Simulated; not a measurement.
**AsBr− (doublet): from Hartree-Fock to the top rungs at distance As1–Br2 = 2.233 Å, aug-cc-pVDZ**

Aim: climb from Hartree-Fock through coupled cluster and multireference methods for AsBr− (doublet) at one geometry and basis, and see what each rung misses.

Computed with an electronic-structure code, Gaussian basis. Level: aug-cc-pVDZ, core rule «outside noble gas», up to 28 orbitals frozen.

To be run: UHF; CCSD(T) on ROHF; CCSD(T) on UHF; BCCD(T) on ROHF; CISD; CCSDT(Q) on ROHF; CCSDT(Q) on UHF; CASSCF and MRCISD+Q, 3 electrons in 3 orbitals; CASSCF and NEVPT2, 3 electrons in 3 orbitals; CASSCF and MRCISD+Q, 13 electrons in 8 orbitals; CASSCF and MRCISD+Q(relaxed), 13 electrons in 8 orbitals; CASSCF and NEVPT2, 13 electrons in 8 orbitals.

20 further runs of the same task are left out: 1 for a known fault of the program, 18 that didn't finish, 1 set aside as unsound or not needed.

## (1) What is computed

The geometry derives from a PBE0/def2-TZVPD stationary point (not a proven minimum). One bond is set to the value named and the two fragments are kept rigid. No spin-orbit coupling is included. The filled d shell of As, Br may be among the frozen orbitals whatever the setting's name suggests; the logs give the count.

2 atoms, charge -1, spin multiplicity 2.

Atoms are counted from 1 here; the program's logs count them from 0.

Bond lengths: As1–Br2 2.233 Å.

In the tables R marks a restricted open-shell determinant and U an unrestricted one; 'pair' is the active space of 3 electrons in 3 orbitals; 'valence' is the active space of 13 electrons in 8 orbitals; energies count from the table's Hartree-Fock row.

## (2) UHF

The input, in.yaml:

```yaml
crystal:
  periodic: [false, false, false]
  atoms:
    - {symbol: As, position_ang: [0.000000, 0.000000, 0.000000]}
    - {symbol: Br, position_ang: [0.000000, 0.000000, 2.233000]}
basis:
  gaussian: {orbitals: aug-cc-pVDZ}
total_charge: -1
magnetization: {spin_polarized: true, initial_magnetization: 1}
hamiltonian: {xc: hf}
output: {orbitals: {seedname: orbitals}}
```

Started as:

```sh
dft run in.yaml --threads 1 --pin off --events-out ev --progress --plain --max-ram 2393MiB
```

Standard output:

```text
Functional definition: HF
  name "HF"
  cite "Fock, Z. Phys. 61, 126 (1930) doi:10.1007/BF01340294"
  parent pbe
  exchange = exact_x
  correlation = 0
819 factors; integrals over basis functions are off by at most 7.1e-4 eV
mean field evaluation 1: about -130792.1959 eV, gradient 1.4e1 eV
mean field evaluation 2: about -130792.1958 eV, gradient 1.4e1 eV
mean field evaluation 4: about -130793.9263 eV, gradient 1.5e0 eV
mean field evaluation 8: about -130793.9832 eV, gradient 1.3e-4 eV
mean field evaluation 16: about -130793.8211 eV, gradient 1.1e0 eV
mean field evaluation 32: about -130792.1080 eV, gradient 2.0e0 eV
mean field evaluation 64: about -130793.6607 eV, gradient 3.8e0 eV
mean field -130793.98307618 eV, -4806.5902227037 hartree, gradient 1.8e-5 eV, S^2 0.764313; 2 other end points of the search recorded, 0 dependent functions left out
reference -130793.98307618 eV, -4806.5902227037 hartree; 35, 34 occupied and 37, 38 virtual orbitals, 819 factors
Total energy: -130793.98307618 eV, -4806.5902227037 hartree
```

Wall time 4.1 s (1 thread of AMD EPYC 9R45, shared host).

From the report: ⟨S²⟩ of the determinant 0.764 (pure doublet: 0.75).

## (3) CCSD(T) on ROHF

The input, in.yaml:

```yaml
crystal:
  periodic: [false, false, false]
  atoms:
    - {symbol: As, position_ang: [0.000000, 0.000000, 0.000000]}
    - {symbol: Br, position_ang: [0.000000, 0.000000, 2.233000]}
basis:
  gaussian: {orbitals: aug-cc-pVDZ}
total_charge: -1
magnetization: {spin_polarized: false, initial_magnetization: 1}
correlation: {method: ccsd_t, electrons: outside_noble_gas}
output: {forces: true}
```

Same command.

Standard output (excerpt; [...] marks lines left out):

```text
Functional definition: HF
  name "HF"
  cite "Fock, Z. Phys. 61, 126 (1930) doi:10.1007/BF01340294"
  parent pbe
[...]
819 factors; integrals over basis functions are off by at most 7.1e-4 eV
[...]
mean field -130793.88095616 eV, -4806.5864698620 hartree, gradient 2.6e-6 eV, S^2 0.750000; 7 other end points of the search recorded, 0 dependent functions left out
[...]
determinant -130793.88095616 eV, -4806.5864698620 hartree, with singles and doubles -130800.45471310 eV, -4806.8280509740 hartree
determinant -130790.92394296 eV, -4806.4778016313 hartree, with singles and doubles -130797.78008711 eV, -4806.7297602817 hartree
determinant -130788.10637065 eV, -4806.3742577588 hartree, with singles and doubles -130795.25329528 eV, -4806.6369023946 hartree
28 core orbitals not correlated: weight in the atoms' cores, before any rotation towards them, 1.000 or more for the frozen orbitals, at most 0.000 for the correlated occupied ones
reference -130793.88095616 eV, -4806.5864698620 hartree; 7, 6 occupied and 37, 38 virtual orbitals, 819 factors
second order -5.89090763 eV of doubles, -0.06009910 eV of singles
cycle   1  -6.57386587 eV  change   -1.1e-4 eV  update   5.8e-4
[...]
cycle   8  -6.57398928 eV  change    2.5e-6 eV  update   1.4e-6
perturbative correction -0.21454747 eV, -0.0078844742 hartree
[...]
Total energy: -130800.66949291 eV, -4806.8359439863 hartree
Atom 0 at     0.000000     0.000000     0.000000 Å, force    -0.000000    -0.000000    -3.552569 eV/Å
Atom 1 at     0.000000     0.000000     2.233000 Å, force     0.000000     0.000000     3.552569 eV/Å
Dipole moment:     0.000000    -0.000000     0.576368 e Å
```

Wall time 16 s (1 thread of AMD EPYC 9R45, shared host).

From the report: correlation -6.7885 eV; T1 0.018; largest double amplitude 0.05.

## (4) CCSD(T) on UHF

Edit in.yaml of step 3 so:

```diff
@@ -8,3 +8,3 @@
 total_charge: -1
-magnetization: {spin_polarized: false, initial_magnetization: 1}
+magnetization: {spin_polarized: true, initial_magnetization: 1}
 correlation: {method: ccsd_t, electrons: outside_noble_gas}
```

Launched as before.

Standard output (excerpt; [...] marks lines left out):

```text
Functional definition: HF
  name "HF"
  cite "Fock, Z. Phys. 61, 126 (1930) doi:10.1007/BF01340294"
  parent pbe
[...]
819 factors; integrals over basis functions are off by at most 7.1e-4 eV
[...]
mean field -130793.98307618 eV, -4806.5902227037 hartree, gradient 2.0e-6 eV, S^2 0.764313; 18 other end points of the search recorded, 0 dependent functions left out
determinant -130793.98307618 eV, -4806.5902227037 hartree, with singles and doubles -130800.45921791 eV, -4806.8282165225 hartree
determinant -130792.48890746 eV, -4806.5353130160 hartree, with singles and doubles -130798.81964037 eV, -4806.7679631594 hartree
determinant -130792.25971594 eV, -4806.5268903829 hartree, with singles and doubles -130798.59631651 eV, -4806.7597561589 hartree
determinant -130791.40641221 eV, -4806.4955320492 hartree, with singles and doubles -130797.71458855 eV, -4806.7273532541 hartree
[...]
determinant -130790.79213225 eV, -4806.4729576772 hartree, with singles and doubles -130797.07831396 eV, -4806.7039705943 hartree
28 core orbitals not correlated: weight in the atoms' cores, before any rotation towards them, 1.000 or more for the frozen orbitals, at most 0.000 for the correlated occupied ones
reference -130793.98307618 eV, -4806.5902227037 hartree; 7, 6 occupied and 37, 38 virtual orbitals, 819 factors
second order -5.83042815 eV of doubles, -0.00000000 eV of singles
cycle   1  -6.47632476 eV  change   -1.8e-4 eV  update   6.4e-4
[...]
cycle   9  -6.47650855 eV  change   -8.0e-9 eV  update   3.8e-7
perturbative correction -0.21137666 eV, -0.0077679491 hartree
[...]
Total energy: -130800.67096139 eV, -4806.8359979521 hartree
Atom 0 at     0.000000     0.000000     0.000000 Å, force     0.000000     0.000000    -3.553609 eV/Å
Atom 1 at     0.000000     0.000000     2.233000 Å, force    -0.000000     0.000000     3.553609 eV/Å
Dipole moment:    -0.000000    -0.000000     0.575877 e Å
```

Run time: 32 s. Hardware: 1 thread of AMD EPYC 9R45, shared host.

From the report: ⟨S²⟩ of the determinant 0.764 (pure doublet: 0.75); correlation -6.6879 eV; T1 0.016; largest double amplitude 0.05.

## (5) BCCD(T) on ROHF

The input, in.yaml:

```yaml
crystal:
  periodic: [false, false, false]
  atoms:
    - {symbol: As, position_ang: [0.000000, 0.000000, 0.000000]}
    - {symbol: Br, position_ang: [0.000000, 0.000000, 2.233000]}
basis:
  gaussian: {orbitals: aug-cc-pVDZ}
total_charge: -1
magnetization: {spin_polarized: false, initial_magnetization: 1}
correlation: {method: bccd_t, electrons: outside_noble_gas}
```

Same command.

Standard output (excerpt; [...] marks lines left out):

```text
Functional definition: HF
  name "HF"
  cite "Fock, Z. Phys. 61, 126 (1930) doi:10.1007/BF01340294"
  parent pbe
[...]
819 factors; integrals over basis functions are off by at most 7.1e-4 eV
[...]
mean field -130793.88095616 eV, -4806.5864698620 hartree, gradient 2.6e-6 eV, S^2 0.750000; 7 other end points of the search recorded, 0 dependent functions left out
[...]
determinant -130793.88095616 eV, -4806.5864698620 hartree, with singles and doubles -130800.45471310 eV, -4806.8280509740 hartree
determinant -130790.92394296 eV, -4806.4778016313 hartree, with singles and doubles -130797.78008711 eV, -4806.7297602817 hartree
determinant -130788.10637065 eV, -4806.3742577588 hartree, with singles and doubles -130795.25329528 eV, -4806.6369023946 hartree
28 core orbitals not correlated: weight in the atoms' cores, before any rotation towards them, 1.000 or more for the frozen orbitals, at most 0.000 for the correlated occupied ones
reference -130793.88095616 eV, -4806.5864698620 hartree; 7, 6 occupied and 37, 38 virtual orbitals, 819 factors
second order -5.89090763 eV of doubles, -0.06009910 eV of singles
cycle   1  -6.56749596 eV  change    6.3e-3 eV  update   5.4e-3
[...]
cycle   7  -6.56704463 eV  change    3.2e-6 eV  update   1.4e-5
perturbative correction -0.22196253 eV, -0.0081569724 hartree
Total energy: -130800.66996331 eV, -4806.8359612731 hartree
```

Wall time 12 s (1 thread of AMD EPYC 9R45, shared host).

From the report: correlation -6.7890 eV; largest double amplitude 0.05.

## (6) CISD

Edit in.yaml of step 5 so:

```diff
@@ -9,2 +9,2 @@
 magnetization: {spin_polarized: false, initial_magnetization: 1}
-correlation: {method: bccd_t, electrons: outside_noble_gas}
+correlation: {active_space: {ras: {orbitals: [6, 1, 37], electrons: 13, max_holes: 2, max_particles: 2}, fixed_orbitals: true}}
```

Launched as before.

Standard output:

```text
Functional definition: HF
  name "HF"
  cite "Fock, Z. Phys. 61, 126 (1930) doi:10.1007/BF01340294"
  parent pbe
  exchange = exact_x
  correlation = 0
819 factors; integrals over basis functions are off by at most 7.1e-4 eV
mean field evaluation 1: about -130792.2132 eV, gradient 1.9e1 eV
mean field evaluation 2: about -130792.2131 eV, gradient 1.9e1 eV
mean field evaluation 4: about -130793.8614 eV, gradient 1.3e0 eV
mean field evaluation 8: about -130793.8810 eV, gradient 1.5e-4 eV
mean field evaluation 16: about -130788.1063 eV, gradient 4.7e-2 eV
mean field evaluation 32: about -130793.8810 eV, gradient 1.6e-3 eV
mean field -130793.88095616 eV, -4806.5864698620 hartree, gradient 2.6e-6 eV, S^2 0.750000; 6 other end points of the search recorded, 0 dependent functions left out
reference -130793.88095616 eV, -4806.5864698620 hartree; 35, 34 occupied and 37, 38 virtual orbitals, 819 factors
state -130799.86212893 eV, -4806.8062739072 hartree
Total energy: -130799.86212893 eV, -4806.8062739072 hartree
```

Wall time 9.5 s (1 thread of AMD EPYC 9R45, shared host).

From the report: 33,497 determinants.

## (7) CCSDT(Q) on ROHF

Edit in.yaml of step 6 so:

```diff
@@ -9,2 +9,2 @@
 magnetization: {spin_polarized: false, initial_magnetization: 1}
-correlation: {active_space: {ras: {orbitals: [6, 1, 37], electrons: 13, max_holes: 2, max_particles: 2}, fixed_orbitals: true}}
+correlation: {method: ccsdt_q, electrons: outside_noble_gas}
```

The command is unchanged.

Standard output (excerpt; [...] marks lines left out):

```text
Functional definition: HF
  name "HF"
  cite "Fock, Z. Phys. 61, 126 (1930) doi:10.1007/BF01340294"
  parent pbe
[...]
1274 factors; integrals over basis functions are off by at most 2.3e-7 eV
[...]
mean field -130793.88102703 eV, -4806.5864724667 hartree, gradient 2.4e-6 eV, S^2 0.750000; 7 other end points of the search recorded, 0 dependent functions left out
[...]
determinant -130793.88102703 eV, -4806.5864724667 hartree, with singles and doubles -130800.45478177 eV, -4806.8280534973 hartree
determinant -130790.92401484 eV, -4806.4778042731 hartree, with singles and doubles -130797.78015606 eV, -4806.7297628154 hartree
determinant -130788.10642496 eV, -4806.3742597546 hartree, with singles and doubles -130795.25335853 eV, -4806.6369047190 hartree
28 core orbitals not correlated: weight in the atoms' cores, before any rotation towards them, 1.000 or more for the frozen orbitals, at most 0.000 for the correlated occupied ones
reference -130793.88102703 eV, -4806.5864724667 hartree; 7, 6 occupied and 37, 38 virtual orbitals, 1274 factors
second order -5.89090887 eV of doubles, -0.06009922 eV of singles
cycle   1  -6.38455875 eV  change   -4.3e-1 eV  update   8.0e-2
[...]
cycle  17  -6.81044926 eV  change    3.7e-7 eV  update   1.2e-6
perturbative correction -0.01539824 eV, -0.0005658749 hartree
Total energy: -130800.70687453 eV, -4806.8373177356 hartree
```

It took 57 s on 1 thread of AMD EPYC 9R45, shared host; peak memory 1 GiB.

From the report: correlation -6.8258 eV; T1 0.019; largest double amplitude 0.06.

## (8) CCSDT(Q) on UHF

Edit in.yaml of step 7 so:

```diff
@@ -8,3 +8,3 @@
 total_charge: -1
-magnetization: {spin_polarized: false, initial_magnetization: 1}
+magnetization: {spin_polarized: true, initial_magnetization: 1}
 correlation: {method: ccsdt_q, electrons: outside_noble_gas}
```

The command is unchanged.

Standard output (excerpt; [...] marks lines left out):

```text
Functional definition: HF
  name "HF"
  cite "Fock, Z. Phys. 61, 126 (1930) doi:10.1007/BF01340294"
  parent pbe
[...]
1274 factors; integrals over basis functions are off by at most 2.3e-7 eV
[...]
mean field -130793.98314738 eV, -4806.5902253204 hartree, gradient 3.0e-6 eV, S^2 0.764313; 18 other end points of the search recorded, 0 dependent functions left out
determinant -130793.98314738 eV, -4806.5902253204 hartree, with singles and doubles -130800.45928640 eV, -4806.8282190397 hartree
determinant -130792.48898022 eV, -4806.5353156900 hartree, with singles and doubles -130798.81970972 eV, -4806.7679657078 hartree
determinant -130792.25979050 eV, -4806.5268931229 hartree, with singles and doubles -130798.59638676 eV, -4806.7597587404 hartree
determinant -130791.40648417 eV, -4806.4955346939 hartree, with singles and doubles -130797.71465339 eV, -4806.7273556368 hartree
[...]
determinant -130790.96469424 eV, -4806.4792992133 hartree, with singles and doubles -130797.78310628 eV, -4806.7298712343 hartree
determinant -130790.92445624 eV, -4806.4778204941 hartree, with singles and doubles -130796.93293264 eV, -4806.6986279290 hartree
determinant -130790.79220784 eV, -4806.4729604550 hartree, with singles and doubles -130797.07838442 eV, -4806.7039731833 hartree
28 core orbitals not correlated: weight in the atoms' cores, before any rotation towards them, 1.000 or more for the frozen orbitals, at most 0.000 for the correlated occupied ones
reference -130793.98314738 eV, -4806.5902253204 hartree; 7, 6 occupied and 37, 38 virtual orbitals, 1274 factors
second order -5.83042902 eV of doubles, -0.00000000 eV of singles
cycle   1  -6.27459113 eV  change   -4.4e-1 eV  update   8.1e-2
[...]
cycle  17  -6.71047919 eV  change   -2.0e-8 eV  update   1.4e-6
perturbative correction -0.01613422 eV, -0.0005929216 hartree
Total energy: -130800.70976080 eV, -4806.8374238039 hartree
```

Wall time 66 s (1 thread of AMD EPYC 9R45, shared host); peak memory 0.79 GiB.

From the report: ⟨S²⟩ of the determinant 0.764 (pure doublet: 0.75); correlation -6.7266 eV; T1 0.016; largest double amplitude 0.06.

## (9) CASSCF and MRCISD+Q, 3 electrons in 3 orbitals

The input, in.yaml:

```yaml
crystal:
  periodic: [false, false, false]
  atoms:
    - {symbol: As, position_ang: [0.000000, 0.000000, 0.000000]}
    - {symbol: Br, position_ang: [0.000000, 0.000000, 2.233000]}
basis:
  gaussian: {orbitals: aug-cc-pVDZ}
total_charge: -1
magnetization: {spin_polarized: false, initial_magnetization: 1}
correlation: {method: fic_mrcisd_q, electrons: outside_noble_gas, active_space: {window: {electrons: 3, orbitals: 3}}}
```

Launched as before.

Standard output (excerpt; [...] marks lines left out):

```text
Functional definition: HF
  name "HF"
  cite "Fock, Z. Phys. 61, 126 (1930) doi:10.1007/BF01340294"
  parent pbe
[...]
819 factors; integrals over basis functions are off by at most 7.1e-4 eV
[...]
mean field -130793.88095616 eV, -4806.5864698620 hartree, gradient 2.6e-6 eV, S^2 0.750000; 6 other end points of the search recorded, 0 dependent functions left out
reference -130793.88095616 eV, -4806.5864698620 hartree; 35, 34 occupied and 37, 38 virtual orbitals, 819 factors
state -130794.12542191 eV, -4806.5954538129 hartree
contracted CI cycle   1: correlation 0.00000000 eV, 0.0000000000 hartree, residual 1.83e1 eV
contracted CI cycle   2: correlation -5.60368248 eV, -0.2059315327 hartree, residual 2.91e0 eV
contracted CI cycle   3: correlation -5.77312637 eV, -0.2121584809 hartree, residual 7.50e-1 eV
[...]
contracted CI cycle   3: correlation -5.79457291 eV, -0.2129466269 hartree, residual 8.67e-1 eV
contracted CI cycle   4: correlation -5.81266015 eV, -0.2136113206 hartree, residual 2.77e-1 eV
contracted CI cycle   5: correlation -5.81466012 eV, -0.2136848182 hartree, residual 1.07e-1 eV
contracted CI cycle   6: correlation -5.81494144 eV, -0.2136951565 hartree, residual 4.02e-2 eV
contracted CI cycle   7: correlation -5.81498268 eV, -0.2136966719 hartree, residual 1.60e-2 eV
contracted CI cycle   8: correlation -5.81498945 eV, -0.2136969209 hartree, residual 6.71e-3 eV
contracted CI cycle   9: correlation -5.81499070 eV, -0.2136969666 hartree, residual 2.82e-3 eV
contracted CI cycle  10: correlation -5.81499091 eV, -0.2136969743 hartree, residual 1.07e-3 eV
state -130794.08626135 eV, -4806.5940146887 hartree; corrected -130800.58425408 eV, -4806.8328115170 hartree
state -130794.12542191 eV, -4806.5954538129 hartree; corrected -130800.59217070 eV, -4806.8331024475 hartree
Total energy: -130800.59217070 eV, -4806.8331024475 hartree
```

It took 18 s on 1 thread of AMD EPYC 9R45, shared host.

From the report: 5 determinants; active occupations 1.98, 1.00, 0.02.

## (10) CASSCF and NEVPT2, 3 electrons in 3 orbitals

Edit in.yaml of step 9 so:

```diff
@@ -9,2 +9,2 @@
 magnetization: {spin_polarized: false, initial_magnetization: 1}
-correlation: {method: fic_mrcisd_q, electrons: outside_noble_gas, active_space: {window: {electrons: 3, orbitals: 3}}}
+correlation: {method: sc_nevpt2, electrons: outside_noble_gas, active_space: {window: {electrons: 3, orbitals: 3}}}
```

Same command.

Standard output (excerpt; [...] marks lines left out):

```text
Functional definition: HF
  name "HF"
  cite "Fock, Z. Phys. 61, 126 (1930) doi:10.1007/BF01340294"
  parent pbe
[...]
819 factors; integrals over basis functions are off by at most 7.1e-4 eV
[...]
mean field -130793.88095616 eV, -4806.5864698620 hartree, gradient 2.6e-6 eV, S^2 0.750000; 6 other end points of the search recorded, 0 dependent functions left out
reference -130793.88095616 eV, -4806.5864698620 hartree; 35, 34 occupied and 37, 38 virtual orbitals, 819 factors
state -130794.12542191 eV, -4806.5954538129 hartree
state -130794.12542191 eV, -4806.5954538129 hartree; corrected -130799.83967435 eV, -4806.8054487167 hartree
state -130794.08626135 eV, -4806.5940146887 hartree
state -130794.08626135 eV, -4806.5940146887 hartree; corrected -130799.75743046 eV, -4806.8024263097 hartree
state -130794.12542191 eV, -4806.5954538129 hartree; corrected -130799.83967435 eV, -4806.8054487167 hartree
Total energy: -130799.83967435 eV, -4806.8054487167 hartree
```

Wall time 17 s (1 thread of AMD EPYC 9R45, shared host).

From the report: 5 determinants; active occupations 1.98, 1.00, 0.02.

## (11) CASSCF and MRCISD+Q, 13 electrons in 8 orbitals

The input, in.yaml:

```yaml
crystal:
  periodic: [false, false, false]
  atoms:
    - {symbol: As, position_ang: [0.000000, 0.000000, 0.000000]}
    - {symbol: Br, position_ang: [0.000000, 0.000000, 2.233000]}
basis:
  gaussian: {orbitals: aug-cc-pVDZ}
total_charge: -1
magnetization: {spin_polarized: false, initial_magnetization: 1}
correlation: {method: fic_mrcisd_q, electrons: outside_noble_gas, active_space: {window: {electrons: 13, orbitals: 8}, shells: [{species: As, l: s, shell: 4}, {species: As, l: p, shell: 4}, {species: Br, l: s, shell: 4}, {species: Br, l: p, shell: 4}]}}
```

The command is unchanged.

Standard output (excerpt; [...] marks lines left out):

```text
Functional definition: HF
  name "HF"
  cite "Fock, Z. Phys. 61, 126 (1930) doi:10.1007/BF01340294"
  parent pbe
[...]
1274 factors; integrals over basis functions are off by at most 2.3e-7 eV
[...]
mean field -130793.88102703 eV, -4806.5864724667 hartree, gradient 2.4e-6 eV, S^2 0.750000; 6 other end points of the search recorded, 0 dependent functions left out
reference -130793.88102703 eV, -4806.5864724667 hartree; 35, 34 occupied and 37, 38 virtual orbitals, 1274 factors
state -130794.25822563 eV, -4806.6003342596 hartree
contracted CI cycle   1: correlation 0.00000000 eV, 0.0000000000 hartree, residual 1.82e1 eV
contracted CI cycle   2: correlation -5.49106838 eV, -0.2017930409 hartree, residual 3.22e0 eV
contracted CI cycle   3: correlation -5.69215912 eV, -0.2091829895 hartree, residual 6.70e-1 eV
contracted CI cycle   4: correlation -5.70168352 eV, -0.2095330045 hartree, residual 1.59e-1 eV
contracted CI cycle   5: correlation -5.70221145 eV, -0.2095524057 hartree, residual 3.92e-2 eV
contracted CI cycle   6: correlation -5.70224433 eV, -0.2095536139 hartree, residual 9.67e-3 eV
contracted CI cycle   7: correlation -5.70224643 eV, -0.2095536910 hartree, residual 2.54e-3 eV
contracted CI cycle   8: correlation -5.70224657 eV, -0.2095536965 hartree, residual 6.86e-4 eV
state -130794.25822563 eV, -4806.6003342596 hartree; corrected -130800.60486622 eV, -4806.8335689993 hartree
Total energy: -130800.60486622 eV, -4806.8335689993 hartree
Checks for a lower state left out: starts, orbital_swaps
```

It took 8.5 s on 1 thread of AMD EPYC 9R45, shared host.

From the report: 56 determinants; active occupations 2.00, 2.00, 2.00, 2.00, 2.00, 1.98, 1.00, 0.03.

[end of part 1 of 2]
